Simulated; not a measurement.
# BGeH₂ (doublet): PBE, r2SCAN, PBE0, B3LYP, r2SCAN0 over vertical spin and charge gaps and displaced geometries, cc-pVTZ, part 2 of 3

Gaussian basis; cc-pVTZ, all electrons in the functionals. The steps go on from the part before.

## Step 14: PBE0, charge 0, doublet

The input, in.yaml:

```yaml
crystal:
  periodic: [false, false, false]
  atoms:
    - {symbol: Ge, position_ang: [0.000000, 0.000000, -0.220401]}
    - {symbol: B, position_ang: [0.000000, 0.000000, 1.664781]}
    - {symbol: H, position_ang: [0.000000, 1.313392, -0.986177]}
    - {symbol: H, position_ang: [0.000000, -1.313392, -0.986177]}
basis:
  gaussian: {orbitals: cc-pVTZ}
magnetization: {spin_polarized: true, initial_magnetization: 1}
hamiltonian: {xc: {name: PBE0}}
output: {forces: true, orbitals: {seedname: orbitals}}
```

Run with:

```sh
dft run in.yaml --threads 1 --pin off --events-out ev --progress --plain --max-ram 8192MiB --backend cpu
```

The log of the run, cut to the lines that bear on the results:

```text
Functional definition: PBE0
  name "PBE0"
  cite "Adamo & Barone, J. Chem. Phys. 110, 6158 (1999) doi:10.1063/1.478522"
  cite "Perdew, Burke & Ernzerhof, Phys. Rev. Lett. 77, 3865 (1996) doi:10.1103/PhysRevLett.77.3865"
  parent pbe
[...]
746 factors; their error is unknown
[...]
mean field -57214.79481529 eV, -2102.6049278813 hartree, gradient 4.2e-6 eV, S^2 0.806605; 6 other end points of the search recorded, 0 dependent functions left out
[...]
Total energy: -57214.79484138 eV, -2102.6049288398 hartree
Atom 0 at     0.000000     0.000000    -0.220401 Å, force    -0.000000    -0.000000    -0.029168 eV/Å
Atom 1 at     0.000000     0.000000     1.664781 Å, force    -0.000000    -0.000000    -0.004705 eV/Å
Atom 2 at     0.000000     1.313392    -0.986177 Å, force     0.000000    -0.020655     0.016937 eV/Å
Atom 3 at     0.000000    -1.313392    -0.986177 Å, force     0.000000     0.020655     0.016937 eV/Å
Dipole moment:     0.000000    -0.000000    -0.110570 e Å
```

Wall time 15 s (1 thread of AMD EPYC 7R13, shared host); peak memory 0.33 GiB.

From the report: ⟨S²⟩ of the determinant 0.807 (pure doublet: 0.75).

## Step 15: PBE0, charge 0, quartet

in.yaml: that of step 14 with these lines changed.

```diff
@@ -9,3 +9,3 @@
   gaussian: {orbitals: cc-pVTZ}
-magnetization: {spin_polarized: true, initial_magnetization: 1}
+magnetization: {spin_polarized: true, initial_magnetization: 3}
 hamiltonian: {xc: {name: PBE0}}
```

Launched as before.

The log of the run, cut to the lines that bear on the results:

```text
Functional definition: PBE0
  name "PBE0"
  cite "Adamo & Barone, J. Chem. Phys. 110, 6158 (1999) doi:10.1063/1.478522"
  cite "Perdew, Burke & Ernzerhof, Phys. Rev. Lett. 77, 3865 (1996) doi:10.1103/PhysRevLett.77.3865"
  parent pbe
[...]
746 factors; their error is unknown
[...]
mean field -57214.47978333 eV, -2102.5933506700 hartree, gradient 2.2e-5 eV, S^2 3.752095; 0 other end points of the search recorded, 0 dependent functions left out
[...]
Total energy: -57214.47981007 eV, -2102.5933516529 hartree
Atom 0 at     0.000000     0.000000    -0.220401 Å, force    -0.000000     0.000000    -0.178047 eV/Å
Atom 1 at     0.000000     0.000000     1.664781 Å, force     0.000000    -0.000000     1.134472 eV/Å
Atom 2 at     0.000000     1.313392    -0.986177 Å, force     0.000000     0.048487    -0.478213 eV/Å
Atom 3 at     0.000000    -1.313392    -0.986177 Å, force     0.000000    -0.048487    -0.478213 eV/Å
Dipole moment:    -0.000000    -0.000000    -0.372967 e Å
```

Wall time 3 s (1 thread of AMD EPYC 7R13, shared host).

From the report: ⟨S²⟩ of the determinant 3.752 (pure quartet: 3.75).

From charge 0, doublet: +30.4 kJ/mol.

The fields below are evaluated on a grid from the run's orbitals.

Frontier orbitals at PBE0/cc-pVTZ (alpha spin), with the share of their density that lies nearest to each atom:

```csv
orbital,energy (eV),lies on
HOMO,-5.30,B2 82 %; Ge1 6 %
LUMO,-1.57,"B2 57 %; Ge1 23 %; H3, H4 about 10 % each"
```

ELF in a plane through or near 4 of the atoms.

Values, 10 rows by 14 columns:
```
0.00 0.00 0.00 0.00 0.00 0.00 0.00 0.00 0.00 0.00 0.00 0.00 0.00 0.00
0.00 0.00 0.00 0.00 0.03 0.16 0.08 0.00 0.00 0.00 0.00 0.00 0.00 0.00
0.00 0.00 0.00 0.04 0.86 0.98 0.93 0.19 0.01 0.13 0.28 0.13 0.02 0.00
0.00 0.00 0.00 0.38 0.99 1.00 0.99 0.54 0.27 0.66 0.85 0.77 0.39 0.01
0.00 0.00 0.00 0.09 0.74 0.90 0.27 0.22 0.68 0.76 0.80 0.87 0.62 0.06
0.00 0.00 0.00 0.02 0.25 0.43 0.62 0.60 0.64 0.28 0.15 0.85 0.65 0.08
0.00 0.00 0.00 0.22 0.94 0.99 0.81 0.32 0.59 0.81 0.91 0.86 0.57 0.04
0.00 0.00 0.00 0.23 0.98 1.00 0.99 0.44 0.07 0.38 0.66 0.51 0.13 0.00
0.00 0.00 0.00 0.00 0.27 0.66 0.46 0.03 0.00 0.02 0.03 0.01 0.00 0.00
0.00 0.00 0.00 0.00 0.00 0.00 0.00 0.00 0.00 0.00 0.00 0.00 0.00 0.00
```
The map spans 8.8 Å across and 7.8 Å up, centred on the molecule. Atoms in the plane (x, y in Å): Ge1 (-0.1, 0.0), B2 (1.8, 0.0), H3 (-0.9, 1.3), H4 (-0.9, -1.3).

log10 of the density (e/Å³) in the same plane.

Values, 10 rows by 14 columns:
```
-4.0 -4.0 -4.0 -4.0 -4.0 -4.0 -4.0 -4.0 -4.0 -4.0 -4.0 -4.0 -4.0 -4.0
-4.0 -4.0 -4.0 -3.6 -2.9 -2.6 -2.7 -2.9 -3.2 -3.2 -3.2 -3.4 -3.7 -4.0
-4.0 -4.0 -3.7 -2.9 -2.0 -1.4 -1.4 -1.9 -2.3 -2.2 -2.3 -2.5 -2.9 -3.6
-4.0 -4.0 -3.2 -2.3 -1.1 -0.2 -0.2 -0.8 -1.2 -1.1 -1.1 -1.5 -2.1 -2.9
-4.0 -4.0 -3.2 -2.3 -1.2 -0.4  0.1  0.2 -0.4 -0.3 -0.3 -0.9 -1.6 -2.6
-4.0 -4.0 -3.3 -2.4 -1.3 -0.6  1.2  1.6 -0.1  0.2  0.2 -0.7 -1.5 -2.5
-4.0 -4.0 -3.2 -2.3 -1.1 -0.2 -0.1 -0.4 -0.7 -0.6 -0.6 -1.1 -1.8 -2.7
-4.0 -4.0 -3.4 -2.5 -1.5 -0.7 -0.7 -1.3 -1.7 -1.7 -1.7 -2.0 -2.5 -3.2
-4.0 -4.0 -4.0 -3.3 -2.5 -2.2 -2.2 -2.5 -2.8 -2.8 -2.8 -3.0 -3.4 -4.0
-4.0 -4.0 -4.0 -4.0 -3.6 -3.3 -3.4 -3.6 -3.8 -3.8 -3.8 -4.0 -4.0 -4.0
```
The map spans 8.8 Å across and 7.8 Å up, centred on the molecule. Atoms in the plane (x, y in Å): Ge1 (-0.1, 0.0), B2 (1.8, 0.0), H3 (-0.9, 1.3), H4 (-0.9, -1.3).

On the surface of density 0.002 e/bohr³ the electrostatic potential runs from -0.67 V near B2 to 1.50 V near Ge1.

The spin density lies nearest to B2 69 %; Ge1 22 %.

## Step 16: PBE0, charge 1, singlet

in.yaml: that of step 15 with these lines changed.

```diff
@@ -9,3 +9,4 @@
   gaussian: {orbitals: cc-pVTZ}
-magnetization: {spin_polarized: true, initial_magnetization: 3}
+total_charge: 1
+magnetization: {spin_polarized: true, initial_magnetization: 0}
 hamiltonian: {xc: {name: PBE0}}
```

Same command.

The log of the run, cut to the lines that bear on the results:

```text
Functional definition: PBE0
  name "PBE0"
  cite "Adamo & Barone, J. Chem. Phys. 110, 6158 (1999) doi:10.1063/1.478522"
  cite "Perdew, Burke & Ernzerhof, Phys. Rev. Lett. 77, 3865 (1996) doi:10.1103/PhysRevLett.77.3865"
  parent pbe
[...]
746 factors; their error is unknown
[...]
mean field -57206.60504096 eV, -2102.3039592257 hartree, gradient 5.5e-6 eV, S^2 1.006819; 5 other end points of the search recorded, 0 dependent functions left out
[...]
Total energy: -57206.60506957 eV, -2102.3039602769 hartree
Atom 0 at     0.000000     0.000000    -0.220401 Å, force    -0.000000     0.000000    -2.211176 eV/Å
Atom 1 at     0.000000     0.000000     1.664781 Å, force     0.000000    -0.000000     1.927816 eV/Å
Atom 2 at     0.000000     1.313392    -0.986177 Å, force    -0.000000     0.081638     0.141680 eV/Å
Atom 3 at     0.000000    -1.313392    -0.986177 Å, force     0.000000    -0.081638     0.141680 eV/Å
Dipole moment:    -0.000000    -0.000000     0.317959 e Å
```

Wall time 17 s (1 thread of AMD EPYC 7R13, shared host); peak memory 0.31 GiB.

From the report: ⟨S²⟩ of the determinant 1.007 (pure singlet: 0.00). The determinant is far from a pure spin state, so its energy mixes those of several spin states (harmless only where they are near-degenerate, as at dissociation).

From charge 0, doublet: +790.2 kJ/mol.

## Step 17: PBE0, charge 1, triplet

in.yaml: that of step 16 with these lines changed.

```diff
@@ -10,3 +10,3 @@
 total_charge: 1
-magnetization: {spin_polarized: true, initial_magnetization: 0}
+magnetization: {spin_polarized: true, initial_magnetization: 2}
 hamiltonian: {xc: {name: PBE0}}
```

Launched as before.

The log of the run, cut to the lines that bear on the results:

```text
Functional definition: PBE0
  name "PBE0"
  cite "Adamo & Barone, J. Chem. Phys. 110, 6158 (1999) doi:10.1063/1.478522"
  cite "Perdew, Burke & Ernzerhof, Phys. Rev. Lett. 77, 3865 (1996) doi:10.1103/PhysRevLett.77.3865"
  parent pbe
[...]
746 factors; their error is unknown
[...]
mean field -57206.93325846 eV, -2102.3160209962 hartree, gradient 6.1e-5 eV, S^2 2.002932; 1 other end points of the search recorded, 0 dependent functions left out
[...]
Total energy: -57206.93328835 eV, -2102.3160220947 hartree
Atom 0 at     0.000000     0.000000    -0.220401 Å, force    -0.000000     0.000000    -2.066768 eV/Å
Atom 1 at     0.000000     0.000000     1.664781 Å, force     0.000000    -0.000000     1.901142 eV/Å
Atom 2 at     0.000000     1.313392    -0.986177 Å, force     0.000000     0.046381     0.082813 eV/Å
Atom 3 at     0.000000    -1.313392    -0.986177 Å, force     0.000000    -0.046381     0.082813 eV/Å
Dipole moment:    -0.000000    -0.000000     0.292064 e Å
```

Wall time 3.4 s (1 thread of AMD EPYC 7R13, shared host).

From the report: ⟨S²⟩ of the determinant 2.003 (pure triplet: 2.00).

From charge 0, doublet: +758.5 kJ/mol.

The fields below are evaluated on a grid from the run's orbitals.

Frontier orbitals at PBE0/cc-pVTZ (alpha spin), with the share of their density that lies nearest to each atom:

```csv
orbital,energy (eV),lies on
HOMO-1,-14.48,B2 73 %; Ge1 15 %
HOMO,-13.62,B2 56 %; Ge1 36 %
LUMO,-9.70,B2 82 %; Ge1 7 %
```

ELF in a plane through or near 4 of the atoms.

Ten even steps from '0' (0.00) to '9' (1.00):
```
0000000000000000000000000000
0000000000000000000000000000
0000000000000000000000000000
0000000002454200000000000000
0000000279999851000000000000
0000000799999973000000000000
0000001899999973110013331000
0000001799997543453237775000
0000000478972222674138987200
0000000124425553673418999400
0000000124426563672618999400
0000000479972112674138998200
0000001799998533453237775000
0000001899999973110012321000
0000000799999972000000000000
0000000279999851000000000000
0000000002555200000000000000
0000000000000000000000000000
0000000000000000000000000000
0000000000000000000000000000
```
The map spans 8.8 Å across and 7.8 Å up, centred on the molecule. Atoms in the plane (x, y in Å): Ge1 (-0.1, 0.0), B2 (1.8, 0.0), H3 (-0.9, 1.3), H4 (-0.9, -1.3).

log10 of the density (e/Å³) in the same plane.

Ten even steps from ' ' (-4.0) to '@' (1.8):
```
                                                        
                                                        
                ......::::......                        
              ..::::::::::::::....                      
            ..::----======------::::..........          
          ..::--====++++++++====------::::::::....      
          ..::--==++**##****++++==========------::..    
          ..::--==++**********++++++++++++++====--::..  
          ..::--==++****######********++++++++==--::....
          ..::--==++++**%%@@@@%%****##%%##**++++==::::..
          ..::--==++++**%%@@@@%%****##%%##**++++==::::..
          ..::--==++****######********++++++++==--::....
          ..::--==++**********++++++++++++++====--::..  
          ..::--==++**##****++++==========------::..    
          ..::--====++++++++====------::::::::::..      
            ..::----========----::::..........          
              ..::::::::::::::....                      
                ......::::......                        
                                                        
                                                        
```
The map spans 8.8 Å across and 7.8 Å up, centred on the molecule. Atoms in the plane (x, y in Å): Ge1 (-0.1, 0.0), B2 (1.8, 0.0), H3 (-0.9, 1.3), H4 (-0.9, -1.3).

On the surface of density 0.002 e/bohr³ the electrostatic potential runs from 5.23 to 7.64 V.

The spin density lies nearest to B2 71 %; Ge1 24 %.

## Step 18: PBE0, displaced geometry v1

The input, in.yaml:

```yaml
crystal:
  periodic: [false, false, false]
  atoms:
    - {symbol: Ge, position_ang: [0.000206, 0.001765, -0.218074]}
    - {symbol: B, position_ang: [-0.000627, -0.014378, 1.655955]}
    - {symbol: H, position_ang: [0.047337, 1.358324, -1.037616]}
    - {symbol: H, position_ang: [-0.055440, -1.331274, -1.007813]}
basis:
  gaussian: {orbitals: cc-pVTZ}
magnetization: {spin_polarized: true, initial_magnetization: 1}
hamiltonian: {xc: {name: PBE0}}
output: {orbitals: {seedname: orbitals}}
```

Launched as before.

The log of the run, cut to the lines that bear on the results:

```text
Functional definition: PBE0
  name "PBE0"
  cite "Adamo & Barone, J. Chem. Phys. 110, 6158 (1999) doi:10.1063/1.478522"
  cite "Perdew, Burke & Ernzerhof, Phys. Rev. Lett. 77, 3865 (1996) doi:10.1103/PhysRevLett.77.3865"
  parent pbe
[...]
746 factors; their error is unknown
[...]
mean field -57214.74901970 eV, -2102.6032449241 hartree, gradient 5.2e-6 eV, S^2 0.804332; 6 other end points of the search recorded, 0 dependent functions left out
reference -57214.74904552 eV, -2102.6032458732 hartree; 20, 19 occupied and 81, 82 virtual orbitals, 746 factors
Total energy: -57214.74904552 eV, -2102.6032458732 hartree
```

Run time: 11 s. Hardware: 1 thread of AMD EPYC 7R13, shared host; peak memory 0.31 GiB.

From the report: ⟨S²⟩ of the determinant 0.804 (pure doublet: 0.75).

From charge 0, doublet: +4.4 kJ/mol.

## Step 19: PBE0, displaced geometry v2

The input, in.yaml:

```yaml
crystal:
  periodic: [false, false, false]
  atoms:
    - {symbol: Ge, position_ang: [0.021957, 0.000160, -0.222163]}
    - {symbol: B, position_ang: [-0.142917, 0.008534, 1.674613]}
    - {symbol: H, position_ang: [-0.066297, 1.289502, -0.984525]}
    - {symbol: H, position_ang: [0.016812, -1.392552, -0.966311]}
basis:
  gaussian: {orbitals: cc-pVTZ}
magnetization: {spin_polarized: true, initial_magnetization: 1}
hamiltonian: {xc: {name: PBE0}}
output: {orbitals: {seedname: orbitals}}
```

The command is unchanged.

The log of the run, cut to the lines that bear on the results:

```text
Functional definition: PBE0
  name "PBE0"
  cite "Adamo & Barone, J. Chem. Phys. 110, 6158 (1999) doi:10.1063/1.478522"
  cite "Perdew, Burke & Ernzerhof, Phys. Rev. Lett. 77, 3865 (1996) doi:10.1103/PhysRevLett.77.3865"
  parent pbe
[...]
746 factors; their error is unknown
[...]
mean field -57214.77865685 eV, -2102.6043340693 hartree, gradient 1.1e-5 eV, S^2 0.787441; 6 other end points of the search recorded, 0 dependent functions left out
reference -57214.77868278 eV, -2102.6043350222 hartree; 20, 19 occupied and 81, 82 virtual orbitals, 746 factors
Total energy: -57214.77868278 eV, -2102.6043350222 hartree
```

Wall time 11 s (1 thread of AMD EPYC 7R13, shared host); peak memory 0.32 GiB.

From the report: ⟨S²⟩ of the determinant 0.787 (pure doublet: 0.75).

From charge 0, doublet: +1.6 kJ/mol.

## Step 20: B3LYP, charge 0, doublet

The input, in.yaml:

```yaml
crystal:
  periodic: [false, false, false]
  atoms:
    - {symbol: Ge, position_ang: [0.000000, 0.000000, -0.220401]}
    - {symbol: B, position_ang: [0.000000, 0.000000, 1.664781]}
    - {symbol: H, position_ang: [0.000000, 1.313392, -0.986177]}
    - {symbol: H, position_ang: [0.000000, -1.313392, -0.986177]}
basis:
  gaussian: {orbitals: cc-pVTZ}
magnetization: {spin_polarized: true, initial_magnetization: 1}
hamiltonian: {xc: {name: B3LYP}}
```

Same command.

The log of the run, cut to the lines that bear on the results:

```text
Functional definition: B3LYP
  name "B3LYP"
  cite "Stephens, Devlin, Chabalowski & Frisch, J. Phys. Chem. 98, 11623 (1994) doi:10.1021/j100096a001"
  cite "Becke, Phys. Rev. A 38, 3098 (1988) doi:10.1103/PhysRevA.38.3098"
  cite "Lee, Yang & Parr, Phys. Rev. B 37, 785 (1988) doi:10.1103/PhysRevB.37.785"
  cite "Vosko, Wilk & Nusair, Can. J. Phys. 58, 1200 (1980) doi:10.1139/p80-159"
[...]
746 factors; their error is unknown
[...]
mean field -57224.43977421 eV, -2102.9593735838 hartree, gradient 2.1e-6 eV, S^2 0.776546; 8 other end points of the search recorded, 0 dependent functions left out
reference -57224.43998514 eV, -2102.9593813352 hartree; 20, 19 occupied and 81, 82 virtual orbitals, 746 factors
Total energy: -57224.43998514 eV, -2102.9593813352 hartree
```

Run time: 18 s. Hardware: 1 thread of AMD EPYC 7R13, shared host; peak memory 0.29 GiB.

From the report: ⟨S²⟩ of the determinant 0.777 (pure doublet: 0.75).

## Step 21: B3LYP, charge 0, quartet

in.yaml: that of step 20 with these lines changed.

```diff
@@ -9,3 +9,3 @@
   gaussian: {orbitals: cc-pVTZ}
-magnetization: {spin_polarized: true, initial_magnetization: 1}
+magnetization: {spin_polarized: true, initial_magnetization: 3}
 hamiltonian: {xc: {name: B3LYP}}
```

Launched as before.

The log of the run, cut to the lines that bear on the results:

```text
Functional definition: B3LYP
  name "B3LYP"
  cite "Stephens, Devlin, Chabalowski & Frisch, J. Phys. Chem. 98, 11623 (1994) doi:10.1021/j100096a001"
  cite "Becke, Phys. Rev. A 38, 3098 (1988) doi:10.1103/PhysRevA.38.3098"
  cite "Lee, Yang & Parr, Phys. Rev. B 37, 785 (1988) doi:10.1103/PhysRevB.37.785"
  cite "Vosko, Wilk & Nusair, Can. J. Phys. 58, 1200 (1980) doi:10.1139/p80-159"
[...]
746 factors; their error is unknown
[...]
mean field -57223.90571145 eV, -2102.9397471396 hartree, gradient 1.4e-5 eV, S^2 3.751782; 1 other end points of the search recorded, 0 dependent functions left out
reference -57223.90591665 eV, -2102.9397546803 hartree; 21, 18 occupied and 80, 83 virtual orbitals, 746 factors
Total energy: -57223.90591665 eV, -2102.9397546803 hartree
```

Wall time 2.9 s (1 thread of AMD EPYC 7R13, shared host).

From the report: ⟨S²⟩ of the determinant 3.752 (pure quartet: 3.75).

From charge 0, doublet: +51.5 kJ/mol.

## Step 22: B3LYP, charge 1, singlet

in.yaml: that of step 21 with these lines changed.

```diff
@@ -9,3 +9,4 @@
   gaussian: {orbitals: cc-pVTZ}
-magnetization: {spin_polarized: true, initial_magnetization: 3}
+total_charge: 1
+magnetization: {spin_polarized: true, initial_magnetization: 0}
 hamiltonian: {xc: {name: B3LYP}}
```

The command is unchanged.

The log of the run, cut to the lines that bear on the results:

```text
Functional definition: B3LYP
  name "B3LYP"
  cite "Stephens, Devlin, Chabalowski & Frisch, J. Phys. Chem. 98, 11623 (1994) doi:10.1021/j100096a001"
  cite "Becke, Phys. Rev. A 38, 3098 (1988) doi:10.1103/PhysRevA.38.3098"
  cite "Lee, Yang & Parr, Phys. Rev. B 37, 785 (1988) doi:10.1103/PhysRevB.37.785"
  cite "Vosko, Wilk & Nusair, Can. J. Phys. 58, 1200 (1980) doi:10.1139/p80-159"
[...]
746 factors; their error is unknown
[...]
mean field -57216.19831732 eV, -2102.6565056295 hartree, gradient 4.6e-6 eV, S^2 1.005128; 5 other end points of the search recorded, 0 dependent functions left out
reference -57216.19853137 eV, -2102.6565134954 hartree; 19, 19 occupied and 82, 82 virtual orbitals, 746 factors
Total energy: -57216.19853137 eV, -2102.6565134954 hartree
```

It took 16 s on 1 thread of AMD EPYC 7R13, shared host; peak memory 0.28 GiB.

From the report: ⟨S²⟩ of the determinant 1.005 (pure singlet: 0.00). The determinant is far from a pure spin state, so its energy mixes those of several spin states (harmless only where they are near-degenerate, as at dissociation).

From charge 0, doublet: +795.2 kJ/mol.

## Step 23: B3LYP, charge 1, triplet

in.yaml: that of step 22 with these lines changed.

```diff
@@ -10,3 +10,3 @@
 total_charge: 1
-magnetization: {spin_polarized: true, initial_magnetization: 0}
+magnetization: {spin_polarized: true, initial_magnetization: 2}
 hamiltonian: {xc: {name: B3LYP}}
```

Launched as before.

The log of the run, cut to the lines that bear on the results:

```text
Functional definition: B3LYP
  name "B3LYP"
  cite "Stephens, Devlin, Chabalowski & Frisch, J. Phys. Chem. 98, 11623 (1994) doi:10.1021/j100096a001"
  cite "Becke, Phys. Rev. A 38, 3098 (1988) doi:10.1103/PhysRevA.38.3098"
  cite "Lee, Yang & Parr, Phys. Rev. B 37, 785 (1988) doi:10.1103/PhysRevB.37.785"
  cite "Vosko, Wilk & Nusair, Can. J. Phys. 58, 1200 (1980) doi:10.1139/p80-159"
[...]
746 factors; their error is unknown
[...]
mean field -57216.46721738 eV, -2102.6663875244 hartree, gradient 6.5e-5 eV, S^2 2.002030; 1 other end points of the search recorded, 0 dependent functions left out
reference -57216.46743331 eV, -2102.6663954596 hartree; 20, 18 occupied and 81, 83 virtual orbitals, 746 factors
Total energy: -57216.46743331 eV, -2102.6663954596 hartree
```

Run time: 2.8 s. Hardware: 1 thread of AMD EPYC 7R13, shared host.

From the report: ⟨S²⟩ of the determinant 2.002 (pure triplet: 2.00).

From charge 0, doublet: +769.2 kJ/mol.

## Step 24: B3LYP, displaced geometry v1

The input, in.yaml:

```yaml
crystal:
  periodic: [false, false, false]
  atoms:
    - {symbol: Ge, position_ang: [0.000206, 0.001765, -0.218074]}
    - {symbol: B, position_ang: [-0.000627, -0.014378, 1.655955]}
    - {symbol: H, position_ang: [0.047337, 1.358324, -1.037616]}
    - {symbol: H, position_ang: [-0.055440, -1.331274, -1.007813]}
basis:
  gaussian: {orbitals: cc-pVTZ}
magnetization: {spin_polarized: true, initial_magnetization: 1}
hamiltonian: {xc: {name: B3LYP}}
```

Launched as before.

The log of the run, cut to the lines that bear on the results:

```text
Functional definition: B3LYP
  name "B3LYP"
  cite "Stephens, Devlin, Chabalowski & Frisch, J. Phys. Chem. 98, 11623 (1994) doi:10.1021/j100096a001"
  cite "Becke, Phys. Rev. A 38, 3098 (1988) doi:10.1103/PhysRevA.38.3098"
  cite "Lee, Yang & Parr, Phys. Rev. B 37, 785 (1988) doi:10.1103/PhysRevB.37.785"
  cite "Vosko, Wilk & Nusair, Can. J. Phys. 58, 1200 (1980) doi:10.1139/p80-159"
[...]
746 factors; their error is unknown
[...]
mean field -57224.39575019 eV, -2102.9577557309 hartree, gradient 6.9e-6 eV, S^2 0.775774; 7 other end points of the search recorded, 0 dependent functions left out
reference -57224.39596006 eV, -2102.9577634434 hartree; 20, 19 occupied and 81, 82 virtual orbitals, 746 factors
Total energy: -57224.39596006 eV, -2102.9577634434 hartree
```

It took 12 s on 1 thread of AMD EPYC 7R13, shared host; peak memory 0.32 GiB.

From the report: ⟨S²⟩ of the determinant 0.776 (pure doublet: 0.75).

From charge 0, doublet: +4.2 kJ/mol.

(Part 2 of 3 ends here.)
